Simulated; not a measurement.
**BH₆NOSiZn: a spread of methods and bases**

Aim: run BH₆NOSiZn under a spread of inputs, and see what each costs and gives.

Program: an electronic-structure code, Gaussian basis. Level of theory: the settings change from run to run. These are calculated values, not measurements.

**1. The molecule**

An earlier PBE0-D4 in a triple-zeta def2 set relaxation fixed the geometry.

SMILES `[OH][Zn][NH]B[SiH3]`, 11 atoms, charge 0, spin multiplicity 1.

Atoms are counted from 1 here; the program's logs count them from 0.

Bond lengths: O1–Zn2 1.774 Å, O1–H6 0.959 Å, Zn2–N3 1.847 Å, N3–B4 1.388 Å, N3–H7 1.011 Å, B4–Si5 2.021 Å, B4–H8 1.201 Å, Si5–H9 1.490 Å, Si5–H10 1.490 Å, Si5–H11 1.523 Å. Angles: Zn2–O1–H6 114.5°, O1–Zn2–N3 169.1°, Zn2–N3–B4 121.3°, Zn2–N3–H7 120.8°, B4–N3–H7 117.9°, N3–B4–Si5 114.0°, N3–B4–H8 121.4°, Si5–B4–H8 124.6°, B4–Si5–H9 116.5°, B4–Si5–H10 116.6°, B4–Si5–H11 104.0°, H9–Si5–H10 107.8°, H9–Si5–H11 105.3°, H10–Si5–H11 105.4°.

**2. CAM-B3LYP/cc-pVTZ**

Options: relativity set to scalar.

The input, in.yaml:

```yaml
crystal:
  periodic: [false, false, false]
  atoms:
    - {symbol: O, position_ang: [-2.972068, 0.788367, 0.831810]}
    - {symbol: Zn, position_ang: [-1.385901, 0.860292, 0.040672]}
    - {symbol: N, position_ang: [0.140841, 1.228169, -0.931329]}
    - {symbol: B, position_ang: [1.254222, 0.401043, -0.867333]}
    - {symbol: Si, position_ang: [1.028854, -1.189891, 0.358238]}
    - {symbol: H, position_ang: [-3.091651, 0.037832, 1.416107]}
    - {symbol: H, position_ang: [0.190805, 2.042288, -1.528870]}
    - {symbol: H, position_ang: [2.248181, 0.639439, -1.498622]}
    - {symbol: H, position_ang: [1.053920, -2.533870, -0.284134]}
    - {symbol: H, position_ang: [1.915561, -1.241078, 1.554336]}
    - {symbol: H, position_ang: [-0.382743, -1.032581, 0.909125]}
basis:
  gaussian: {orbitals: cc-pVTZ}
hamiltonian: {xc: {name: CAM-B3LYP}, pseudopotentials: {relativity: scalar}}
output: {forces: true}
```

Started as:

```sh
$ dft run in.yaml --threads 4 --pin off --events-out ev --progress --plain --max-ram 10444MiB
```

Output, cut to the lines that bear on the results:

```text
Functional definition: CAM-B3LYP
  name "CAM-B3LYP"
  cite "Yanai, Tew & Handy, Chem. Phys. Lett. 393, 51 (2004) doi:10.1016/j.cplett.2004.06.011"
  cite "Iikura, Tsuneda, Yanai & Hirao, J. Chem. Phys. 115, 3540 (2001) doi:10.1063/1.1383587"
  cite "Becke, Phys. Rev. A 38, 3098 (1988) doi:10.1103/PhysRevA.38.3098"
  cite "Lee, Yang & Parr, Phys. Rev. B 37, 785 (1988) doi:10.1103/PhysRevB.37.785"
  cite "Vosko, Wilk & Nusair, Can. J. Phys. 58, 1200 (1980) doi:10.1139/p80-159"
[...]
  # Exact exchange under (alpha + beta erf(omega r))/r, Becke's under what is left of 1/r.
[...]
1782 factors; their error is unknown
361 factors; integrals over basis functions are off by at most 2.3e-4 eV
[...]
mean field -60990.01428180 eV, -2241.3416843395 hartree, gradient 3.4e-5 eV, S^2 0.000000; 0 other end points of the search recorded, 0 dependent functions left out
[...]
reference -60990.01443136 eV, -2241.3416898359 hartree; 35, 35 occupied and 241, 241 virtual orbitals, 1782 factors
Total energy: -60990.01443136 eV, -2241.3416898359 hartree
Relativity: scalar
Atom 0 at    -2.972068     0.788367     0.831810 Å, force     0.459842    -0.008940    -0.208414 eV/Å
Atom 1 at    -1.385901     0.860292     0.040672 Å, force    -0.171388     0.181136    -0.047667 eV/Å
Atom 2 at     0.140841     1.228169    -0.931329 Å, force    -0.198762    -0.132496     0.186190 eV/Å
Atom 3 at     1.254222     0.401043    -0.867333 Å, force     0.024768     0.042828    -0.041906 eV/Å
Atom 4 at     1.028854    -1.189891     0.358238 Å, force    -0.014764    -0.106237     0.082602 eV/Å
Atom 5 at    -3.091651     0.037832     1.416107 Å, force    -0.005033     0.013834    -0.007318 eV/Å
Atom 6 at     0.190805     2.042288    -1.528870 Å, force    -0.037997    -0.059169     0.060040 eV/Å
Atom 7 at     2.248181     0.639439    -1.498622 Å, force    -0.145716    -0.018323     0.080319 eV/Å
Atom 8 at     1.053920    -2.533870    -0.284134 Å, force     0.006895     0.112386     0.052405 eV/Å
Atom 9 at     1.915561    -1.241078     1.554336 Å, force    -0.066852     0.002211    -0.104866 eV/Å
Atom 10 at    -0.382743    -1.032581     0.909125 Å, force     0.149006    -0.027232    -0.051383 eV/Å
Dipole moment:     0.114636     0.031206    -0.075649 e Å
```

Run time: 14 s. Hardware: 4 threads of Arm Neoverse N1, shared host; peak memory 1.2 GiB.

Largest force 0.505 eV/Å, dipole 0.68 D.

**3. wB97X-V/def2-SVPD**

Set apart from the defaults: high accuracy, the search for lower states set to full.

Changes to in.yaml since step 2:

```diff
@@ -15,4 +15,6 @@
 basis:
-  gaussian: {orbitals: cc-pVTZ}
-hamiltonian: {xc: {name: CAM-B3LYP}, pseudopotentials: {relativity: scalar}}
+  gaussian: {orbitals: def2-SVPD}
+hamiltonian: {xc: {name: wB97X-V}}
+accuracy: high
+scf: {lower_state_search: full}
 output: {forces: true}
```

The command is unchanged.

Output, cut to the lines that bear on the results:

```text
Functional definition: wB97X-V
  name "wB97X-V"
  cite "Mardirossian & Head-Gordon, Phys. Chem. Chem. Phys. 16, 9904 (2014) doi:10.1039/C3CP54374A"
  cite "Becke, J. Chem. Phys. 107, 8554 (1997) doi:10.1063/1.475007"
  cite "Vydrov & Van Voorhis, J. Chem. Phys. 133, 244103 (2010) doi:10.1063/1.3521275"
[...]
      + integral(e_c_pw_opposite_spin*poly(b97_u_opposite, cos0, cos1)) + vv10(b, c)
3434 factors; integrals over basis functions are off by at most 4.4e-9 eV
641 factors; integrals over basis functions are off by at most 2.0e-9 eV
[...]
mean field -60590.88877032 eV, -2226.6740923297 hartree, gradient 5.2e-8 eV, S^2 0.000000; 2 other end points of the search recorded, 0 dependent functions left out
[...]
reference -60590.88877004 eV, -2226.6740923194 hartree; 35, 35 occupied and 134, 134 virtual orbitals, 3434 factors
Total energy: -60590.88877004 eV, -2226.6740923194 hartree
[...]
Atom 1 at    -1.385901     0.860292     0.040672 Å, force     0.125543     0.017766    -0.070911 eV/Å
Atom 2 at     0.140841     1.228169    -0.931329 Å, force    -0.240726     0.150409     0.005987 eV/Å
Atom 3 at     1.254222     0.401043    -0.867333 Å, force     0.157095    -0.188092     0.059270 eV/Å
Atom 4 at     1.028854    -1.189891     0.358238 Å, force     0.010916    -0.082774     0.054208 eV/Å
Atom 5 at    -3.091651     0.037832     1.416107 Å, force    -0.156590    -0.114453     0.153790 eV/Å
Atom 6 at     0.190805     2.042288    -1.528870 Å, force     0.049746     0.165418    -0.139274 eV/Å
Atom 7 at     2.248181     0.639439    -1.498622 Å, force     0.222009     0.059643    -0.146015 eV/Å
Atom 8 at     1.053920    -2.533870    -0.284134 Å, force    -0.002329    -0.076401    -0.038284 eV/Å
Atom 9 at     1.915561    -1.241078     1.554336 Å, force     0.048508     0.000244     0.070182 eV/Å
Atom 10 at    -0.382743    -1.032581     0.909125 Å, force    -0.062245     0.030152     0.007045 eV/Å
Dipole moment:     0.165102     0.023558    -0.093814 e Å
```

Wall time 2.7 min (4 threads of Arm Neoverse N1, shared host); peak memory 1.4 GiB.

Largest force 0.284 eV/Å, dipole 0.92 D.

**4. r2SCAN0/cc-pVTZ-DK**

Set apart from the defaults: multiplicity 3, atoms shaken by 0.08 Å.

The input, in.yaml:

```yaml
crystal:
  periodic: [false, false, false]
  atoms:
    - {symbol: O, position_ang: [-3.125724, 0.624860, 0.876567]}
    - {symbol: Zn, position_ang: [-1.482200, 0.843689, -0.030973]}
    - {symbol: N, position_ang: [0.043404, 1.233899, -0.858816]}
    - {symbol: B, position_ang: [1.173338, 0.433778, -0.861896]}
    - {symbol: Si, position_ang: [0.886443, -1.224645, 0.312894]}
    - {symbol: H, position_ang: [-3.150712, -0.013276, 1.446395]}
    - {symbol: H, position_ang: [0.125868, 2.086540, -1.563127]}
    - {symbol: H, position_ang: [2.467276, 0.541713, -1.615458]}
    - {symbol: H, position_ang: [1.067933, -2.485762, -0.358894]}
    - {symbol: H, position_ang: [1.922849, -1.268439, 1.575151]}
    - {symbol: H, position_ang: [-0.395347, -0.958658, 1.045992]}
basis:
  gaussian: {orbitals: cc-pVTZ-DK}
magnetization: {spin_polarized: true, initial_magnetization: 2}
hamiltonian: {xc: {name: r2SCAN0}}
output: {forces: true}
```

Launched as before.

Output, cut to the lines that bear on the results:

```text
Functional definition: r2SCAN0
  name "r2SCAN0"
  cite "Bursch, Neugebauer, Ehlert & Grimme, J. Chem. Phys. 156, 134105 (2022) doi:10.1063/5.0086040"
  cite "Furness, Kaplan, Ning, Perdew & Sun, J. Phys. Chem. Lett. 11, 8208 (2020) doi:10.1021/acs.jpclett.0c02405"
  cite "Furness, Kaplan, Ning, Perdew & Sun, J. Phys. Chem. Lett. 11, 9248 (2020) doi:10.1021/acs.jpclett.0c03077"
  parent r2scan
[...]
1844 factors; their error is unknown
[...]
mean field -61068.75588337 eV, -2244.2353848244 hartree, gradient 3.7e-5 eV, S^2 2.011776; 4 other end points of the search recorded, 0 dependent functions left out
[...]
reference -61068.75590199 eV, -2244.2353855085 hartree; 36, 34 occupied and 240, 242 virtual orbitals, 1844 factors
Total energy: -61068.75590199 eV, -2244.2353855085 hartree
Relativity: scalar
Atom 0 at    -3.125724     0.624860     0.876567 Å, force     2.270004     6.034845    -6.342135 eV/Å
Atom 1 at    -1.482200     0.843689    -0.030973 Å, force    -2.634853    -0.254670     1.558980 eV/Å
Atom 2 at     0.043404     1.233899    -0.858816 Å, force    -0.205222     3.701937    -2.438121 eV/Å
Atom 3 at     1.173338     0.433778    -0.861896 Å, force     2.924217    -0.221248    -1.319051 eV/Å
Atom 4 at     0.886443    -1.224645     0.312894 Å, force     2.198723     0.572312     1.864587 eV/Å
Atom 5 at    -3.150712    -0.013276     1.446395 Å, force    -0.077848    -5.669980     4.997112 eV/Å
Atom 6 at     0.125868     2.086540    -1.563127 Å, force    -0.514178    -2.542053     2.047132 eV/Å
Atom 7 at     2.467276     0.541713    -1.615458 Å, force    -2.662572    -0.701895     1.796533 eV/Å
Atom 8 at     1.067933    -2.485762    -0.358894 Å, force    -0.179401    -0.881263    -0.346298 eV/Å
Atom 9 at     1.922849    -1.268439     1.575151 Å, force    -0.941670     0.002104    -1.295799 eV/Å
Atom 10 at    -0.395347    -0.958658     1.045992 Å, force    -0.177199    -0.040089    -0.522940 eV/Å
Dipole moment:     0.138160    -0.049977    -0.172604 e Å
```

Run time: 53 s. Hardware: 4 threads of Arm Neoverse N1, shared host; peak memory 1.3 GiB.

Largest force 9.044 eV/Å, dipole 1.09 D, ⟨S²⟩ 2.012.

**5. B2PLYP/cc-pVDZ**

This run has charge +1, multiplicity 2, atoms shaken by 0.08 Å, a point charge of 0.50 e beside it, the search for lower states set to off.

The input, in.yaml:

```yaml
crystal:
  periodic: [false, false, false]
  atoms:
    - {symbol: O, position_ang: [-2.995573, 0.676807, 0.823689]}
    - {symbol: Zn, position_ang: [-1.447197, 0.788461, -0.030838]}
    - {symbol: N, position_ang: [0.292006, 1.285141, -0.870417]}
    - {symbol: B, position_ang: [1.280738, 0.394861, -0.860540]}
    - {symbol: Si, position_ang: [1.176418, -1.256851, 0.380623]}
    - {symbol: H, position_ang: [-3.031589, 0.035270, 1.277164]}
    - {symbol: H, position_ang: [0.004072, 2.066956, -1.509369]}
    - {symbol: H, position_ang: [2.234041, 0.629396, -1.579493]}
    - {symbol: H, position_ang: [1.069804, -2.559501, -0.237223]}
    - {symbol: H, position_ang: [1.870002, -1.237726, 1.594561]}
    - {symbol: H, position_ang: [-0.282846, -1.045267, 0.865518]}
basis:
  gaussian: {orbitals: cc-pVDZ, point_charges: [{charge: 0.50, position_ang: [6.973, 0.641, 0.789]}]}
total_charge: 1
magnetization: {spin_polarized: true, initial_magnetization: 1}
hamiltonian: {xc: {name: B2PLYP}}
scf: {lower_state_search: off}
output: {forces: true}
```

Same command.

Output, cut to the lines that bear on the results:

```text
Functional definition: B2PLYP
  name "B2PLYP"
  cite "Grimme, J. Chem. Phys. 124, 034108 (2006) doi:10.1063/1.2148954"
  cite "Becke, Phys. Rev. A 38, 3098 (1988) doi:10.1103/PhysRevA.38.3098"
  cite "Lee, Yang & Parr, Phys. Rev. B 37, 785 (1988) doi:10.1103/PhysRevB.37.785"
[...]
1315 factors; integrals over basis functions are off by at most 1.1e-3 eV
[...]
mean field -60574.26027435 eV, -2226.0630063739 hartree, gradient 8.1e-6 eV, S^2 0.760260; 0 other end points of the search recorded, 0 dependent functions left out
13 core orbitals not correlated, not the lowest: weight in the atoms' cores, before any rotation towards them, 1.000 or more for the frozen orbitals, at most 0.000 for the correlated occupied ones
reference -60574.26046241 eV, -2226.0630132852 hartree; 22, 21 occupied and 98, 99 virtual orbitals, 1315 factors
[...]
Atom 2 at     0.292006     1.285141    -0.870417 Å, force    -1.582718     0.288585    -0.443929 eV/Å
Atom 3 at     1.280738     0.394861    -0.860540 Å, force    -0.547552     1.483551    -0.551989 eV/Å
Atom 4 at     1.176418    -1.256851     0.380623 Å, force    -2.400967    -0.666580     0.189082 eV/Å
Atom 5 at    -3.031589     0.035270     1.277164 Å, force    -1.181214   -15.011053    10.743634 eV/Å
Atom 6 at     0.004072     2.066956    -1.509369 Å, force     0.824687    -0.565186     0.561551 eV/Å
Atom 7 at     2.234041     0.629396    -1.579493 Å, force     0.743046    -0.626961    -0.040228 eV/Å
Atom 8 at     1.069804    -2.559501    -0.237223 Å, force     0.424437    -0.515240    -0.797998 eV/Å
Atom 9 at     1.870002    -1.237726     1.594561 Å, force     1.521464     0.334409     1.345768 eV/Å
Atom 10 at    -0.282846    -1.045267     0.865518 Å, force     0.454073     0.282587    -0.386426 eV/Å
Dipole moment:     0.967134    -0.218543    -0.460609 e Å
Checks for a lower state left out: starts, cluster_reference, orbital_swaps, neighbouring_geometries, increment
```

Wall time 29 s (4 threads of Arm Neoverse N1, shared host); peak memory 0.86 GiB.

Largest force 18.551 eV/Å, ⟨S²⟩ 0.760.

(Continued in part 2 of 2.)
